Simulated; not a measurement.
# CdPd: stress in a strained cell

Aim: deform CdPd (equal xx and yy strain of +2 %) and compute stress, forces and field gradients with LAPW, PAW and all-electron datasets made for the crystal.

Method: DFT PBEsol, scalar-relativistic.

## Step 1: Starting point

It takes space group P4/mmm (No. 123, tetragonal). Conventional cell: a = 3.028 Å, b = 3.028 Å, c = 3.631 Å, α = 90.00°, β = 90.00°, γ = 90.00°. Around Cd (site symmetry 4/mmm) lie 8 Pd at 2.81 Å and 4 Cd at 3.03 Å. Around Pd (site symmetry 4/mmm) lie 8 Cd at 2.81 Å and 4 Pd at 3.03 Å.

As a file:

```cif
data_structure
_symmetry_space_group_name_H-M 'P4/mmm'
_symmetry_Int_Tables_number 123
_cell_length_a 3.0276
_cell_length_b 3.0276
_cell_length_c 3.6310
_cell_angle_alpha 90.000
_cell_angle_beta 90.000
_cell_angle_gamma 90.000
_cell_volume 33.28
loop_
_atom_site_label
_atom_site_type_symbol
_atom_site_symmetry_multiplicity
_atom_site_Wyckoff_symbol
_atom_site_fract_x
_atom_site_fract_y
_atom_site_fract_z
_atom_site_occupancy
Cd1 Cd 1 a 0.00000 0.00000 0.00000 1
Pd1 Pd 1 d 0.50000 0.50000 0.50000 1
```

The file gives the conventional cell by its symmetry; the runs use the cell typed in the input.

Atoms are numbered in the order of the input: Cd1, Pd2.

## Step 2: The deformed structure

Space group P4/mmm before, P4/mmm after.

## Step 3: Full-potential LAPW

Input file input.yaml:

```yaml
crystal:
  lattice:
    - [3.088152, 0.0, 0.0]
    - [0.0, 3.088152, 0.0]
    - [0.0, 0.0, 3.631]
  atoms:
    - { symbol: Cd, position: [0.0, 0.0, 0.0] }
    - { symbol: Pd, position: [0.5, 0.5, 0.5] }
kpoints:
  mp_grid: { grid: [11, 11, 9] }
  band_path:
    path:
      - [0.0, 0.0, 0.0]
      - [0.0, 0.5, 0.0]
      - [0.5, 0.5, 0.0]
      - [0.0, 0.0, 0.0]
      - [0.0, 0.0, 0.5]
      - [0.0, 0.5, 0.5]
      - [0.5, 0.5, 0.5]
      - [0.0, 0.0, 0.5]
      - [0.0, 0.5, 0.0]
    npoints: 5
scf:
  occupations: { method: fermi_dirac, width: 0.05 }
hamiltonian:
  xc: pbesol
  pseudopotentials: { kind: all_electron, lapw: { basis_error: 0.0005 } }
output:
  forces: true
  stress: true
  eigenvalues: true
```

On the command line:

```console
$ dft run input.yaml --threads 1 --pin off --max-ram 3072MiB --backend cpu --events-out ev --progress --plain --runs-dir out
```

The program printed, cut to the lines that bear on the results:

```text
LAPW: plane waves up to 8.387 Å⁻¹, error target 5.0e-4 eV per atom; small_component_spin mean_spin; Pd in spheres of 1.417 Å, 28 of its electrons in bands, Dirac shells []; Cd in spheres of 1.423 Å, 20 of its electrons in bands, Dirac shells []
[...]
Pseudopotentials: kind: all_electron
Pseudopotential: Cd, LAPW, valence charge 20, Koelling and Harmon's equation, gaussian nucleus
Pseudopotential: Pd, LAPW, valence charge 28, Koelling and Harmon's equation, gaussian nucleus
Functional definition: PBEsol
[...]
Crystal: 2 atoms, lattice volume = 34.628 Å³
Basis set: ecut = 267.97764214120605 eV, 353 PW (Γ), exchange–correlation at level 2
Bands: 29, of which v1, the nominal top of the filled ones, is band 24 counted from 1 (23 counted from 0)
Symmetry: 16 space group operations
Space group: P4/mmm (ITA 123), of the structure as read, at distance tolerance 3.3e-5 Å
k-points: 105 of 1089
[...]
SCF iter   1: F=—  HF=-289407.767770 eV  |F-HF|=—  |Δ(HF+E_count)|=         —  Δρ=4.91e-2  dr2=1.00e0  ethr=2.09e-3  ⟨swp⟩=2.0  Hψ=19271  notcnv=0
[...]
the basis was enlarged: its passes take 46.6 KiB over the memory plan, 1 of 1 planned eigensolver slots
[...]
SCF iter  11: F=-289406.391631 eV  HF=-289406.391631 eV  |F-HF|=1.59e-8  |Δ(HF+E_count)|=   6.56e-8  Δρ=5.32e-6  dr2=1.44e-8  ethr=3.59e-10  ⟨swp⟩=2.0  Hψ=8756  notcnv=0
[...]
NSCF: frozen V_eff on 41 k-points
SCF converged after 11 iterations
Free energy (F): -289406.391631 eV
[...]
E sigma→0 (E₀):  -289406.389571 eV
Entropy (-TS):   -0.004119 eV (-2.060 meV/atom)
Fermi energy:    18.822230 eV
[...]
--- Forces (eV/Å), atoms counted from 1 ---
  atom   1  Cd    -0.00000000    -0.00000000     0.00000000
  atom   2  Pd     0.00000000     0.00000000     0.00000000
[...]
--- Stress (GPa, compression-positive) ---
       -6.540749       0.000000       0.000000
        0.000000      -6.540749       0.000000
        0.000000       0.000000      -5.006368
  P = ⅓ Tr σ = -6.0293 GPa (-60.293 kbar)
--- Band table (eV; the first three rows and the last of 105) ---
[...]
```

Run time: 40 s. Hardware: 1 thread of Intel Xeon Platinum 8488C (Sapphire Rapids), shared host; peak memory 0.59 GiB.

This run gives: pressure -6.03 GPa; no gap.

## Step 4: PAW with frozen cores

Input file input.yaml:

```yaml
crystal:
  lattice:
    - [3.088152, 0.0, 0.0]
    - [0.0, 3.088152, 0.0]
    - [0.0, 0.0, 3.631]
  atoms:
    - { symbol: Cd, position: [0.0, 0.0, 0.0] }
    - { symbol: Pd, position: [0.5, 0.5, 0.5] }
kpoints:
  mp_grid: { grid: [11, 11, 9] }
scf:
  occupations: { method: fermi_dirac, width: 0.05 }
hamiltonian:
  xc: pbesol
  pseudopotentials: { kind: paw }
output:
  forces: true
  stress: true
  eigenvalues: true
  efg: { contact_densities: true }
  write_density: true
  write_potential: true
  elf: true
  volumetric_format: npy
```

On the command line:

```console
$ dft run input.yaml --threads 1 --pin off --max-ram 3072MiB --backend cpu --events-out ev --progress --plain --runs-dir out
```

The program printed, cut to the lines that bear on the results:

```text
Pd, Cd: output.efg is read without spin–orbit coupling, which moves field gradients at and beside such atoms by some per cent and up to a factor of two; PAW files take it under magnetization.noncollinear and magnetization.spin_orbit
[...]
Pseudopotentials: kind: paw
Pseudopotential: Cd, paw, valence charge 20, recommended cutoff 420 eV (normal)
Pseudopotential: Pd, paw, valence charge 18, recommended cutoff 420 eV (normal)
Functional definition: PBEsol
[...]
Crystal: 2 atoms, lattice volume = 34.628 Å³
Basis set: ecut = 420 eV, 669 PW (Γ), exchange–correlation on 48×48×50 points (8 copies of the dense FFT grid, shifted against one another)
Bands: 23, of which v1, the nominal top of the filled ones, is band 19 counted from 1 (18 counted from 0)
Symmetry: 16 space group operations
Space group: P4/mmm (ITA 123), of the structure as read, at distance tolerance 3.3e-5 Å
k-points: 105 of 1089
[...]
Free energy (F): -15091.542253 eV
[...]
E sigma→0 (E₀):  -15091.540193 eV
Entropy (-TS):   -0.004121 eV (-2.060 meV/atom)
Fermi energy:    17.395241 eV
[...]
--- Forces (eV/Å), atoms counted from 1 ---
  atom   1  Cd    -0.00000000     0.00000000     0.00000000
  atom   2  Pd     0.00000000     0.00000000     0.00000000
[...]
--- Stress (GPa, compression-positive) ---
       -6.509141       0.000000       0.000000
        0.000000      -6.509141       0.000000
        0.000000       0.000000      -4.984248
  P = ⅓ Tr σ = -6.0008 GPa (-60.008 kbar)
--- PAW observables at the nuclei: V_zz in 10²¹ V/m², potentials from the cell's mean, atoms counted from 1 ---
  atom   1  Cd V_zz =    -3.636332   η = 0.0000   by run symmetry: allowed
            electrostatic potential = -7713.925573 V   contact ρ = 1034401.469919 e/Å³
  atom   2  Pd V_zz =    +2.347702   η = 0.0000   by run symmetry: allowed
            electrostatic potential = -7252.798823 V   contact ρ = 864326.635048 e/Å³
--- Band table (eV; the first three rows and the last of 105) ---
[... band rows left out ...]
[...]
```

Run time: 6.8 s. Hardware: 1 thread of Intel Xeon Platinum 8488C (Sapphire Rapids), shared host; peak memory 0.46 GiB.

This run gives: pressure -6.00 GPa; no gap; Vzz Cd1 -3.64 (η = 0.00), Pd2 2.35 (η = 0.00) (10²¹ V/m²).

Density in a lattice plane of the grid's cell (edges 3.09 and 3.63 Å, at 0.000 of the third edge), which holds Cd.

Ten even steps from '0' (0.11 e/Å³) to '9' (26.55 e/Å³):
```
87531000000000001357
55321000000000001235
22110000000000000112
11000000000000000001
00000000000000000000
00000000000000000000
00000000000000000000
00000000000000000000
00000000000000000000
00000000000000000000
00000000000000000000
00000000000000000000
00000000000000000000
00000000000000000000
00000000000000000000
11000000000000000001
22110000000000000112
55321000000000001235
87531000000000001357
98642000000000002468
```
Columns run along the first of these edges and rows up along the second, over one cell in 20 and 20 even steps from the bottom left corner. Atoms in the plane (fractional): Cd at (0.00, 0.00).

ELF in the same plane.

Ten even steps from ' ' (0.17) to '@' (0.92):
```
@@%%##++==::..              ..::==++##%%
##**++==--::                  ::--==++**
++====--::..                  ..::--====
----::::..                      ..::::--
......                              ....
                                        
                                        
                                        
                                        
                                        
                                        
                                        
                                        
                                        
......                              ....
----::::..                      ..::::--
++====--::..                  ..::--====
##**++==--::                  ::--==++**
@@%%##++==::..              ..::==++##%%
@@@@##**==::..              ..::==**##@@
```
Columns run along the first of these edges and rows up along the second, over one cell in 20 and 20 even steps from the bottom left corner. Atoms in the plane (fractional): Cd at (0.00, 0.00).

Both are smooth fields of the valence electrons: close to the nuclei they are not physical.

## Step 5: All-electron PAW on datasets made for the crystal

input.yaml: that of step 4 with these lines changed.

```diff
@@ -14,3 +14,3 @@
   xc: pbesol
-  pseudopotentials: { kind: paw }
+  pseudopotentials: { kind: all_electron, datasets: crystal }
 output:
@@ -20,5 +20 @@
   efg: { contact_densities: true }
-  write_density: true
-  write_potential: true
-  elf: true
-  volumetric_format: npy
```

On the command line:

```console
$ dft run input.yaml --threads 1 --pin off --max-ram 3072MiB --backend cpu --events-out ev --progress --plain --runs-dir out
```

The program printed, cut to the lines that bear on the results:

```text
[...]
Pd, Cd: output.efg is read without spin–orbit coupling, which moves field gradients at and beside such atoms by some per cent and up to a factor of two; PAW files take it under magnetization.noncollinear and magnetization.spin_orbit
[...]
Pseudopotentials: kind: all_electron
Pseudopotential: Cd, paw, valence charge 20, recommended cutoff 260 eV (normal), Koelling and Harmon's equation, gaussian nucleus
Pseudopotential: Pd, paw, valence charge 18, recommended cutoff 260 eV (normal), Koelling and Harmon's equation, gaussian nucleus
Functional definition: PBEsol
[...]
Crystal: 2 atoms, lattice volume = 34.628 Å³
Basis set: ecut = 260 eV, 313 PW (Γ), exchange–correlation on 36×36×40 points (8 copies of the dense FFT grid, shifted against one another)
Bands: 15, of which v1, the nominal top of the filled ones, is band 11 counted from 1 (10 counted from 0)
[...]
  atom   1  Cd    -0.00000000    -0.00000000     0.00000000
  atom   2  Pd     0.00000000     0.00000000     0.00000000
[...]
--- Stress (GPa, compression-positive) ---
       -6.538977       0.000000       0.000000
        0.000000      -6.538977       0.000000
        0.000000       0.000000      -5.002964
  P = ⅓ Tr σ = -6.0270 GPa (-60.270 kbar)
  It holds what live shells' own plane waves past their cutoff add
--- PAW observables at the nuclei: V_zz in 10²¹ V/m², potentials from the cell's mean, atoms counted from 1 ---
  atom   1  Cd V_zz =    -3.718880   η = 0.0000   by run symmetry: allowed
            electrostatic potential = -7711.977589 V   contact ρ = 1034371.665941 e/Å³
  atom   2  Pd V_zz =    +2.283420   η = 0.0000   by run symmetry: allowed
            electrostatic potential = -7250.970915 V   contact ρ = 864328.843949 e/Å³
--- Band table (eV; the first three rows and the last of 105) ---
  k-point 0: bands = ["9.6379", "9.7926", "10.4203", "10.5793", "10.5793", "10.7867", "15.4391", "15.7809", "17.1030", "17.1030", "17.3354", "22.1283", "26.5078"]
[...]
```

Wall time 13 s (1 thread of Intel Xeon Platinum 8488C (Sapphire Rapids), shared host); peak memory 0.61 GiB.

This run gives: pressure -6.03 GPa; no gap; Vzz Cd1 -3.72 (η = 0.00), Pd2 2.28 (η = 0.00) (10²¹ V/m²).

## Step 6: Stress and forces compared

Stress (GPa, compression positive):

| method | xx | yy | zz | yz | xz | xy |
| --- | --- | --- | --- | --- | --- | --- |
| LAPW | -6.54 | -6.54 | -5.01 | 0.00 | 0.00 | 0.00 |
| PAW | -6.51 | -6.51 | -4.98 | 0.00 | 0.00 | 0.00 |
| crystal datasets | -6.54 | -6.54 | -5.00 | 0.00 | 0.00 | 0.00 |

| method | pressure (GPa) | Vzz Cd1 (10²¹ V/m²) | Vzz Pd2 (10²¹ V/m²) | SCF cycles, all passes |
| --- | --- | --- | --- | --- |
| LAPW | -6.03 | – | – | 11 |
| PAW | -6.00 | -3.64 | 2.35 | 7 |
| crystal datasets | -6.03 | -3.72 | 2.28 | 9 |

## Step 7: Outcome

| quantity | value |
| --- | --- |
| pressure | LAPW -6.03, PAW -6.00, crystal datasets -6.03 GPa |
| largest shear or deviatoric stress (LAPW) | 1.02 GPa |

The largest part of the stress beyond the pressure is 1.02 GPa in size, in the zz component; the atoms are carried along and not relaxed. No run of the undeformed cell stands beside it, so the pressure holds what the given cell had before the change. PAW: stress within 0.03 GPa of LAPW. Crystal datasets: stress within 0.01 GPa of LAPW.
